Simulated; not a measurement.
# BGeO (doublet): PBE, BLYP, r2SCAN, B97M-V, PBE0, B3LYP, wB97M-V, B2PLYP over vertical spin and charge gaps, def2-QZVPP

Aim: run BGeO (doublet) with these functionals over vertical spin and charge gaps, and hold them against the top wave-function level at the same points.

The runs use an electronic-structure code, Gaussian basis; def2-QZVPP, all electrons in the functionals, frozen cores in the correlation of double hybrids and RPA.

To be run: PBE, BLYP, r2SCAN, B97M-V, PBE0, B3LYP, wB97M-V, B2PLYP, at charge 0, doublet; charge 0, quartet; charge 1, singlet; charge 1, triplet (not every functional at every point).

8 further runs of the same task are left out: 2 that didn't finish, 6 set aside as unsound or not needed.

## (1) What is computed

The geometry is a PBE0/def2-TZVP stationary point (not a proven minimum). No spin-orbit coupling is included. The filled d shell of Ge may be among the frozen orbitals whatever the setting's name suggests.

3 atoms, charge 0, spin multiplicity 2.

Atoms are counted from 1 here; the program's logs count them from 0.

Bond lengths: B1–O2 1.282 Å, O2–Ge3 1.826 Å. Angles: B1–O2–Ge3 180.0°.

No dispersion term is added; B97M-V, wB97M-V hold VV10 nonlocal correlation. B3LYP takes the VWN-RPA correlation.

The geometry shown and the zero of energy belong to the point charge 0, doublet. The yardstick, RCCSD(T), and other wave-function levels (R restricted, U unrestricted, valence and pair active spaces) come from earlier runs.

## (2) PBE, charge 0, doublet

in.yaml reads:

```yaml
crystal:
  periodic: [false, false, false]
  atoms:
    - {symbol: B, position_ang: [0.000000, 0.000000, -1.463800]}
    - {symbol: O, position_ang: [0.000000, 0.000000, -0.181300]}
    - {symbol: Ge, position_ang: [0.000000, 0.000000, 1.645100]}
basis:
  gaussian: {orbitals: "def2-QZVPP.json"}
magnetization: {spin_polarized: true, initial_magnetization: 1}
hamiltonian: {xc: {name: PBE}}
output: {orbitals: {seedname: orbitals}}
```

Run with:

```console
dft run in.yaml --threads 1 --pin off --events-out ev --progress --plain --max-ram 2393MiB
```

Output:

```text
Functional definition: PBE
  name "PBE"
  cite "Perdew, Burke & Ernzerhof, Phys. Rev. Lett. 77, 3865 (1996) doi:10.1103/PhysRevLett.77.3865"
  parent pbe
  parameter kappa = 0.804
  parameter beta = 0.06672455060314922
  exchange = pbe_x(kappa = kappa, mu = beta*pi^2/3)
  correlation = pbe_c(beta = beta)
872 factors; their error is unknown
mean field evaluation 1: about -59221.3735 eV, gradient 4.9e1 eV
mean field evaluation 2: about -59073.1700 eV, gradient 1.5e2 eV
mean field evaluation 4: about -59230.5228 eV, gradient 6.7e0 eV
mean field evaluation 8: about -59230.6924 eV, gradient 1.3e-1 eV
mean field evaluation 16: about -59230.6826 eV, gradient 2.0e-4 eV
mean field evaluation 32: about -59228.0329 eV, gradient 6.4e-4 eV
mean field evaluation 64: about -59228.1834 eV, gradient 1.9e0 eV
mean field -59230.68262214 eV, -2176.6874383649 hartree, gradient 4.4e-5 eV, S^2 0.752879; 9 other end points of the search recorded, 0 dependent functions left out
reference -59230.68265736 eV, -2176.6874396594 hartree; 23, 22 occupied and 180, 181 virtual orbitals, 872 factors
Total energy: -59230.68265736 eV, -2176.6874396594 hartree
```

Run time: 37 s. Hardware: 1 thread of Arm Neoverse V1, shared host; peak memory 0.47 GiB.

From the report: ⟨S²⟩ of the determinant 0.753 (pure doublet: 0.75).

## (3) PBE, charge 1, singlet

in.yaml: that of step 2 with these lines changed.

```diff
@@ -8,3 +8,3 @@
   gaussian: {orbitals: "def2-QZVPP.json"}
-magnetization: {spin_polarized: true, initial_magnetization: 1}
+total_charge: 1
 hamiltonian: {xc: {name: PBE}}
```

Launched as before.

Output:

```text
Functional definition: PBE
  name "PBE"
  cite "Perdew, Burke & Ernzerhof, Phys. Rev. Lett. 77, 3865 (1996) doi:10.1103/PhysRevLett.77.3865"
  parent pbe
  parameter kappa = 0.804
  parameter beta = 0.06672455060314922
  exchange = pbe_x(kappa = kappa, mu = beta*pi^2/3)
  correlation = pbe_c(beta = beta)
872 factors; their error is unknown
mean field evaluation 1: about -59198.0953 eV, gradient 1.2e2 eV
mean field evaluation 2: about -58970.2787 eV, gradient 2.4e2 eV
mean field evaluation 4: about -59197.4363 eV, gradient 6.8e1 eV
mean field evaluation 8: about -59222.5421 eV, gradient 7.8e0 eV
mean field evaluation 16: about -59222.7691 eV, gradient 1.8e-1 eV
mean field evaluation 32: about -59222.7691 eV, gradient 3.6e-4 eV
mean field evaluation 64: about -59220.1053 eV, gradient 1.1e1 eV
mean field -59222.80866645 eV, -2176.3980758307 hartree, gradient 2.3e-5 eV, S^2 0.000000; 7 other end points of the search recorded, 0 dependent functions left out
reference -59222.80870511 eV, -2176.3980772513 hartree; 22, 22 occupied and 181, 181 virtual orbitals, 872 factors
Total energy: -59222.80870511 eV, -2176.3980772513 hartree
```

Run time: 16 s. Hardware: 1 thread of Arm Neoverse V1, shared host; peak memory 0.36 GiB.

From charge 0, doublet: +759.7 kJ/mol.

## (4) BLYP, charge 0, doublet

in.yaml: that of step 3 with these lines changed.

```diff
@@ -8,4 +8,3 @@
   gaussian: {orbitals: "def2-QZVPP.json"}
-total_charge: 1
-hamiltonian: {xc: {name: PBE}}
-output: {orbitals: {seedname: orbitals}}
+magnetization: {spin_polarized: true, initial_magnetization: 1}
+hamiltonian: {xc: {name: BLYP}}
```

The command is unchanged.

Output:

```text
Functional definition: BLYP
  name "BLYP"
  cite "Becke, Phys. Rev. A 38, 3098 (1988) doi:10.1103/PhysRevA.38.3098"
  cite "Lee, Yang & Parr, Phys. Rev. B 37, 785 (1988) doi:10.1103/PhysRevB.37.785"
  parameter beta = 0.0042
  parameter a = 0.04918
  parameter b = 0.132
  parameter c = 0.2533
  parameter d = 0.349
  exchange = b88_x(beta = beta)
  correlation = lyp_c(a = a, b = b, c = c, d = d)
872 factors; their error is unknown
mean field evaluation 1: about -59233.8020 eV, gradient 5.2e1 eV
mean field evaluation 2: about -59075.3321 eV, gradient 1.5e2 eV
mean field evaluation 4: about -59243.7017 eV, gradient 8.1e0 eV
mean field evaluation 8: about -59244.0102 eV, gradient 1.7e-1 eV
mean field evaluation 16: about -59244.0007 eV, gradient 2.3e-4 eV
mean field evaluation 32: about -59241.2384 eV, gradient 1.1e-3 eV
mean field evaluation 64: about -59241.4390 eV, gradient 2.0e0 eV
mean field -59244.00067067 eV, -2177.1768676213 hartree, gradient 5.6e-5 eV, S^2 0.751914; 7 other end points of the search recorded, 0 dependent functions left out
reference -59244.00093318 eV, -2177.1768772683 hartree; 23, 22 occupied and 180, 181 virtual orbitals, 872 factors
Total energy: -59244.00093318 eV, -2177.1768772683 hartree
```

It took 40 s on 1 thread of Arm Neoverse V1, shared host; peak memory 0.47 GiB.

From the report: ⟨S²⟩ of the determinant 0.752 (pure doublet: 0.75).

## (5) BLYP, charge 1, singlet

in.yaml: that of step 4 with these lines changed.

```diff
@@ -8,3 +8,3 @@
   gaussian: {orbitals: "def2-QZVPP.json"}
-magnetization: {spin_polarized: true, initial_magnetization: 1}
+total_charge: 1
 hamiltonian: {xc: {name: BLYP}}
```

Same command.

Output:

```text
Functional definition: BLYP
  name "BLYP"
  cite "Becke, Phys. Rev. A 38, 3098 (1988) doi:10.1103/PhysRevA.38.3098"
  cite "Lee, Yang & Parr, Phys. Rev. B 37, 785 (1988) doi:10.1103/PhysRevB.37.785"
  parameter beta = 0.0042
  parameter a = 0.04918
  parameter b = 0.132
  parameter c = 0.2533
  parameter d = 0.349
  exchange = b88_x(beta = beta)
  correlation = lyp_c(a = a, b = b, c = c, d = d)
872 factors; their error is unknown
mean field evaluation 1: about -59210.3887 eV, gradient 1.3e2 eV
mean field evaluation 2: about -58977.2624 eV, gradient 2.4e2 eV
mean field evaluation 4: about -59210.4635 eV, gradient 6.8e1 eV
mean field evaluation 8: about -59235.9891 eV, gradient 8.2e0 eV
mean field evaluation 16: about -59236.2469 eV, gradient 1.9e-1 eV
mean field evaluation 32: about -59236.2470 eV, gradient 8.9e-6 eV
mean field evaluation 64: about -59233.6280 eV, gradient 2.1e1 eV
mean field -59236.29522942 eV, -2176.8936978780 hartree, gradient 8.8e-5 eV, S^2 0.000000; 7 other end points of the search recorded, 0 dependent functions left out
reference -59236.29551621 eV, -2176.8937084175 hartree; 22, 22 occupied and 181, 181 virtual orbitals, 872 factors
Total energy: -59236.29551621 eV, -2176.8937084175 hartree
```

It took 18 s on 1 thread of Arm Neoverse V1, shared host; peak memory 0.36 GiB.

From charge 0, doublet: +743.5 kJ/mol.

## (6) r2SCAN, charge 0, doublet

in.yaml: that of step 5 with these lines changed.

```diff
@@ -8,3 +8,3 @@
   gaussian: {orbitals: "def2-QZVPP.json"}
-total_charge: 1
-hamiltonian: {xc: {name: BLYP}}
+magnetization: {spin_polarized: true, initial_magnetization: 1}
+hamiltonian: {xc: {name: r2SCAN}}
```

Launched as before.

Output:

```text
Functional definition: r2SCAN
  name "r2SCAN"
  cite "Furness, Kaplan, Ning, Perdew & Sun, J. Phys. Chem. Lett. 11, 8208 (2020) doi:10.1021/acs.jpclett.0c02405"
  cite "Furness, Kaplan, Ning, Perdew & Sun, J. Phys. Chem. Lett. 11, 9248 (2020) doi:10.1021/acs.jpclett.0c03077"
  parent r2scan
  parameter k0 = 0.174
  parameter k1 = 0.065
  parameter a1 = 4.9479
  exchange = r2scan_x(k0 = k0, k1 = k1, a1 = a1)
  correlation = r2scan_c
872 factors; their error is unknown
mean field evaluation 1: about -59233.4725 eV, gradient 4.4e1 eV
mean field evaluation 2: about -59130.3848 eV, gradient 1.4e2 eV
mean field evaluation 4: about -59240.4415 eV, gradient 4.0e0 eV
mean field evaluation 8: about -59240.5006 eV, gradient 1.9e-1 eV
mean field evaluation 16: about -59240.4905 eV, gradient 1.2e-4 eV
mean field evaluation 32: about -59238.2157 eV, gradient 4.4e0 eV
mean field evaluation 64: about -59237.9453 eV, gradient 1.6e0 eV
mean field -59240.49053676 eV, -2177.0478725794 hartree, gradient 4.3e-5 eV, S^2 0.756945; 10 other end points of the search recorded, 0 dependent functions left out
reference -59240.49055206 eV, -2177.0478731413 hartree; 23, 22 occupied and 180, 181 virtual orbitals, 872 factors
Total energy: -59240.49055206 eV, -2177.0478731413 hartree
```

It took 88 s on 1 thread of Arm Neoverse V1, shared host; peak memory 0.53 GiB.

From the report: ⟨S²⟩ of the determinant 0.757 (pure doublet: 0.75).

## (7) r2SCAN, charge 1, singlet

in.yaml: that of step 6 with these lines changed.

```diff
@@ -8,3 +8,3 @@
   gaussian: {orbitals: "def2-QZVPP.json"}
-magnetization: {spin_polarized: true, initial_magnetization: 1}
+total_charge: 1
 hamiltonian: {xc: {name: r2SCAN}}
```

The command is unchanged.

Output:

```text
Functional definition: r2SCAN
  name "r2SCAN"
  cite "Furness, Kaplan, Ning, Perdew & Sun, J. Phys. Chem. Lett. 11, 8208 (2020) doi:10.1021/acs.jpclett.0c02405"
  cite "Furness, Kaplan, Ning, Perdew & Sun, J. Phys. Chem. Lett. 11, 9248 (2020) doi:10.1021/acs.jpclett.0c03077"
  parent r2scan
  parameter k0 = 0.174
  parameter k1 = 0.065
  parameter a1 = 4.9479
  exchange = r2scan_x(k0 = k0, k1 = k1, a1 = a1)
  correlation = r2scan_c
872 factors; their error is unknown
mean field evaluation 1: about -59210.7107 eV, gradient 1.1e2 eV
mean field evaluation 2: about -59003.9498 eV, gradient 2.3e2 eV
mean field evaluation 4: about -59208.7488 eV, gradient 6.4e1 eV
mean field evaluation 8: about -59212.3590 eV, gradient 4.7e1 eV
mean field evaluation 16: about -59232.3973 eV, gradient 6.6e-2 eV
mean field evaluation 32: about -59212.5848 eV, gradient 4.6e1 eV
mean field evaluation 64: about -59213.3033 eV, gradient 4.5e1 eV
mean field -59232.38735072 eV, -2176.7500859846 hartree, gradient 4.0e-5 eV, S^2 0.000000; 7 other end points of the search recorded, 0 dependent functions left out
reference -59232.38736303 eV, -2176.7500864372 hartree; 22, 22 occupied and 181, 181 virtual orbitals, 872 factors
Total energy: -59232.38736303 eV, -2176.7500864372 hartree
```

It took 35 s on 1 thread of Arm Neoverse V1, shared host; peak memory 0.38 GiB.

From charge 0, doublet: +781.8 kJ/mol.

## (8) B97M-V, charge 0, doublet

in.yaml: that of step 7 with these lines changed.

```diff
@@ -8,3 +8,3 @@
   gaussian: {orbitals: "def2-QZVPP.json"}
-total_charge: 1
-hamiltonian: {xc: {name: r2SCAN}}
+magnetization: {spin_polarized: true, initial_magnetization: 1}
+hamiltonian: {xc: {name: B97M-V}}
```

The command is unchanged.

Output:

```text
Functional definition: B97M-V
  name "B97M-V"
  cite "Mardirossian & Head-Gordon, J. Chem. Phys. 142, 074111 (2015) doi:10.1063/1.4907719"
  cite "Becke, J. Chem. Phys. 107, 8554 (1997) doi:10.1063/1.475007"
  cite "Vydrov & Van Voorhis, J. Chem. Phys. 133, 244103 (2010) doi:10.1063/1.3521275"
  # Of w^i u^j: cxij and so on, Table III.
  parameter cx00 = 1.000
  parameter cx01 = 1.308
  parameter cx02 = 1.901
  parameter cx10 = 0.416
  parameter cx11 = 3.070
  parameter css00 = 1.000
  parameter css02 = -1.855
  parameter css10 = -5.668
  parameter css32 = -20.497
  parameter css42 = -20.364
  parameter cos00 = 1.000
  parameter cos01 = 1.573
  parameter cos03 = -6.298
  parameter cos10 = 2.535
  parameter cos32 = -6.427
  parameter b = 6.0
  parameter c = 0.01
  gx(w, u) = cx00 + cx01*u + cx02*u^2 + (cx10 + cx11*u)*w
  gss(w, u) = css00 + css02*u^2 + css10*w + (css32*w^3 + css42*w^4)*u^2
  gos(w, u) = cos00 + cos01*u + cos03*u^3 + cos10*w + cos32*w^3*u^2
  exchange = spin_sum(e_x_unif_s*gx(b97_w, b97_u_x))
  correlation = spin_sum(e_c_pw_mod_same_spin*gss(b97_w, b97_u_same))
      + integral(e_c_pw_mod_opposite_spin*gos(b97_w_opposite, b97_u_opposite)) + vv10(b, c)
872 factors; their error is unknown
mean field evaluation 1: about -59223.8531 eV, gradient 4.3e1 eV
mean field evaluation 2: about -59114.0962 eV, gradient 1.3e2 eV
mean field evaluation 4: about -59231.3166 eV, gradient 4.5e0 eV
mean field evaluation 8: about -59231.3724 eV, gradient 1.2e-1 eV
mean field evaluation 16: about -59231.3624 eV, gradient 1.4e-4 eV
mean field evaluation 32: about -59228.4292 eV, gradient 4.5e0 eV
mean field evaluation 64: about -59228.4512 eV, gradient 7.8e-1 eV
mean field -59231.36236308 eV, -2176.7124183837 hartree, gradient 4.3e-5 eV, S^2 0.753576; 6 other end points of the search recorded, 0 dependent functions left out
reference -59231.36241438 eV, -2176.7124202690 hartree; 23, 22 occupied and 180, 181 virtual orbitals, 872 factors
Total energy: -59231.36241438 eV, -2176.7124202690 hartree
```

Run time: 2 min. Hardware: 1 thread of Arm Neoverse V1, shared host; peak memory 0.59 GiB.

From the report: ⟨S²⟩ of the determinant 0.754 (pure doublet: 0.75).

## (9) B97M-V, charge 1, singlet

in.yaml: that of step 8 with these lines changed.

```diff
@@ -8,3 +8,3 @@
   gaussian: {orbitals: "def2-QZVPP.json"}
-magnetization: {spin_polarized: true, initial_magnetization: 1}
+total_charge: 1
 hamiltonian: {xc: {name: B97M-V}}
```

The command is unchanged.

Output:

```text
Functional definition: B97M-V
  name "B97M-V"
  cite "Mardirossian & Head-Gordon, J. Chem. Phys. 142, 074111 (2015) doi:10.1063/1.4907719"
  cite "Becke, J. Chem. Phys. 107, 8554 (1997) doi:10.1063/1.475007"
  cite "Vydrov & Van Voorhis, J. Chem. Phys. 133, 244103 (2010) doi:10.1063/1.3521275"
  # Of w^i u^j: cxij and so on, Table III.
  parameter cx00 = 1.000
  parameter cx01 = 1.308
  parameter cx02 = 1.901
  parameter cx10 = 0.416
  parameter cx11 = 3.070
  parameter css00 = 1.000
  parameter css02 = -1.855
  parameter css10 = -5.668
  parameter css32 = -20.497
  parameter css42 = -20.364
  parameter cos00 = 1.000
  parameter cos01 = 1.573
  parameter cos03 = -6.298
  parameter cos10 = 2.535
  parameter cos32 = -6.427
  parameter b = 6.0
  parameter c = 0.01
  gx(w, u) = cx00 + cx01*u + cx02*u^2 + (cx10 + cx11*u)*w
  gss(w, u) = css00 + css02*u^2 + css10*w + (css32*w^3 + css42*w^4)*u^2
  gos(w, u) = cos00 + cos01*u + cos03*u^3 + cos10*w + cos32*w^3*u^2
  exchange = spin_sum(e_x_unif_s*gx(b97_w, b97_u_x))
  correlation = spin_sum(e_c_pw_mod_same_spin*gss(b97_w, b97_u_same))
      + integral(e_c_pw_mod_opposite_spin*gos(b97_w_opposite, b97_u_opposite)) + vv10(b, c)
872 factors; their error is unknown
mean field evaluation 1: about -59202.7081 eV, gradient 1.1e2 eV
mean field evaluation 2: about -58997.3150 eV, gradient 2.2e2 eV
mean field evaluation 4: about -59199.8096 eV, gradient 6.2e1 eV
mean field evaluation 8: about -59203.6580 eV, gradient 4.5e1 eV
mean field evaluation 16: about -59222.4467 eV, gradient 1.4e1 eV
mean field evaluation 32: about -59223.4744 eV, gradient 3.6e-5 eV
mean field evaluation 64: about -59220.5479 eV, gradient 1.1e1 eV
mean field -59223.48220650 eV, -2176.4228279709 hartree, gradient 1.6e-5 eV, S^2 0.000000; 9 other end points of the search recorded, 0 dependent functions left out
reference -59223.48226149 eV, -2176.4228299917 hartree; 22, 22 occupied and 181, 181 virtual orbitals, 872 factors
Total energy: -59223.48226149 eV, -2176.4228299917 hartree
```

Wall time 62 s (1 thread of Arm Neoverse V1, shared host); peak memory 0.42 GiB.

From charge 0, doublet: +760.3 kJ/mol.

## (10) PBE0, charge 0, doublet

in.yaml: that of step 9 with these lines changed.

```diff
@@ -8,3 +8,4 @@
   gaussian: {orbitals: "def2-QZVPP.json"}
-total_charge: 1
-hamiltonian: {xc: {name: B97M-V}}
+magnetization: {spin_polarized: true, initial_magnetization: 1}
+hamiltonian: {xc: {name: PBE0}}
+output: {orbitals: {seedname: orbitals}}
```

The command is unchanged.

Output:

```text
Functional definition: PBE0
  name "PBE0"
  cite "Adamo & Barone, J. Chem. Phys. 110, 6158 (1999) doi:10.1063/1.478522"
  cite "Perdew, Burke & Ernzerhof, Phys. Rev. Lett. 77, 3865 (1996) doi:10.1103/PhysRevLett.77.3865"
  parent pbe
  parameter a = 0.25
  parameter kappa = 0.804
  parameter beta = 0.06672455060314922
  exchange = (1 - a)*pbe_x(kappa = kappa, mu = beta*pi^2/3) + a*exact_x
  correlation = pbe_c(beta = beta)
919 factors; their error is unknown
mean field evaluation 1: about -59226.0246 eV, gradient 4.0e1 eV
mean field evaluation 2: about -59184.5478 eV, gradient 1.0e2 eV
mean field evaluation 4: about -59231.8234 eV, gradient 2.0e0 eV
mean field evaluation 8: about -59231.9799 eV, gradient 3.0e-1 eV
mean field evaluation 16: about -59231.9799 eV, gradient 1.6e-5 eV
mean field -59231.97989951 eV, -2176.7351124290 hartree, gradient 1.6e-5 eV, S^2 0.754480; 1 other end points of the search recorded, 0 dependent functions left out
reference -59231.97992638 eV, -2176.7351134165 hartree; 23, 22 occupied and 180, 181 virtual orbitals, 919 factors
Total energy: -59231.97992638 eV, -2176.7351134165 hartree
```

Wall time 13 s (1 thread of Arm Neoverse V1, shared host); peak memory 0.46 GiB.

From the report: ⟨S²⟩ of the determinant 0.754 (pure doublet: 0.75).

## (11) PBE0, charge 1, singlet

in.yaml: that of step 10 with these lines changed.

```diff
@@ -8,3 +8,3 @@
   gaussian: {orbitals: "def2-QZVPP.json"}
-magnetization: {spin_polarized: true, initial_magnetization: 1}
+total_charge: 1
 hamiltonian: {xc: {name: PBE0}}
```

Launched as before.

Output:

```text
Functional definition: PBE0
  name "PBE0"
  cite "Adamo & Barone, J. Chem. Phys. 110, 6158 (1999) doi:10.1063/1.478522"
  cite "Perdew, Burke & Ernzerhof, Phys. Rev. Lett. 77, 3865 (1996) doi:10.1103/PhysRevLett.77.3865"
  parent pbe
  parameter a = 0.25
  parameter kappa = 0.804
  parameter beta = 0.06672455060314922
  exchange = (1 - a)*pbe_x(kappa = kappa, mu = beta*pi^2/3) + a*exact_x
  correlation = pbe_c(beta = beta)
919 factors; their error is unknown
mean field evaluation 1: about -59204.1790 eV, gradient 1.1e2 eV
mean field evaluation 2: about -59022.4126 eV, gradient 2.2e2 eV
mean field evaluation 4: about -59201.7883 eV, gradient 5.7e1 eV
mean field evaluation 8: about -59223.7982 eV, gradient 1.4e0 eV
mean field evaluation 16: about -59223.9466 eV, gradient 1.0e-4 eV
mean field evaluation 32: about -59216.8915 eV, gradient 2.4e-5 eV
mean field -59223.94661322 eV, -2176.4398946031 hartree, gradient 3.9e-6 eV, S^2 0.000000; 5 other end points of the search recorded, 0 dependent functions left out
reference -59223.94664205 eV, -2176.4398956626 hartree; 22, 22 occupied and 181, 181 virtual orbitals, 919 factors
Total energy: -59223.94664205 eV, -2176.4398956626 hartree
```

It took 21 s on 1 thread of Arm Neoverse V1, shared host; peak memory 0.42 GiB.

From charge 0, doublet: +775.1 kJ/mol.

## (12) B3LYP, charge 0, doublet

in.yaml: that of step 11 with these lines changed.

```diff
@@ -8,4 +8,3 @@
   gaussian: {orbitals: "def2-QZVPP.json"}
-total_charge: 1
-hamiltonian: {xc: {name: PBE0}}
-output: {orbitals: {seedname: orbitals}}
+magnetization: {spin_polarized: true, initial_magnetization: 1}
+hamiltonian: {xc: {name: B3LYP}}
```

Launched as before.

Output:

```text
Functional definition: B3LYP
  name "B3LYP"
  cite "Stephens, Devlin, Chabalowski & Frisch, J. Phys. Chem. 98, 11623 (1994) doi:10.1021/j100096a001"
  cite "Becke, Phys. Rev. A 38, 3098 (1988) doi:10.1103/PhysRevA.38.3098"
  cite "Lee, Yang & Parr, Phys. Rev. B 37, 785 (1988) doi:10.1103/PhysRevB.37.785"
  cite "Vosko, Wilk & Nusair, Can. J. Phys. 58, 1200 (1980) doi:10.1139/p80-159"
  parameter a0 = 0.2
  parameter ax = 0.72
  parameter ac = 0.81
  exchange = (1 - a0 - ax)*slater_x + ax*b88_x + a0*exact_x
  correlation = (1 - ac)*vwn_rpa_c + ac*lyp_c
919 factors; their error is unknown
mean field evaluation 1: about -59236.9736 eV, gradient 4.4e1 eV
mean field evaluation 2: about -59167.0808 eV, gradient 1.2e2 eV
mean field evaluation 4: about -59243.7483 eV, gradient 2.8e0 eV
mean field evaluation 8: about -59243.8863 eV, gradient 2.7e-1 eV
mean field evaluation 16: about -59243.8863 eV, gradient 3.4e-5 eV
mean field -59243.88632559 eV, -2177.1726655169 hartree, gradient 3.4e-5 eV, S^2 0.752840; 2 other end points of the search recorded, 0 dependent functions left out
reference -59243.88652398 eV, -2177.1726728078 hartree; 23, 22 occupied and 180, 181 virtual orbitals, 919 factors
Total energy: -59243.88652398 eV, -2177.1726728078 hartree
```

Run time: 17 s. Hardware: 1 thread of Arm Neoverse V1, shared host; peak memory 0.47 GiB.

From the report: ⟨S²⟩ of the determinant 0.753 (pure doublet: 0.75).

[end of part 1 of 2]
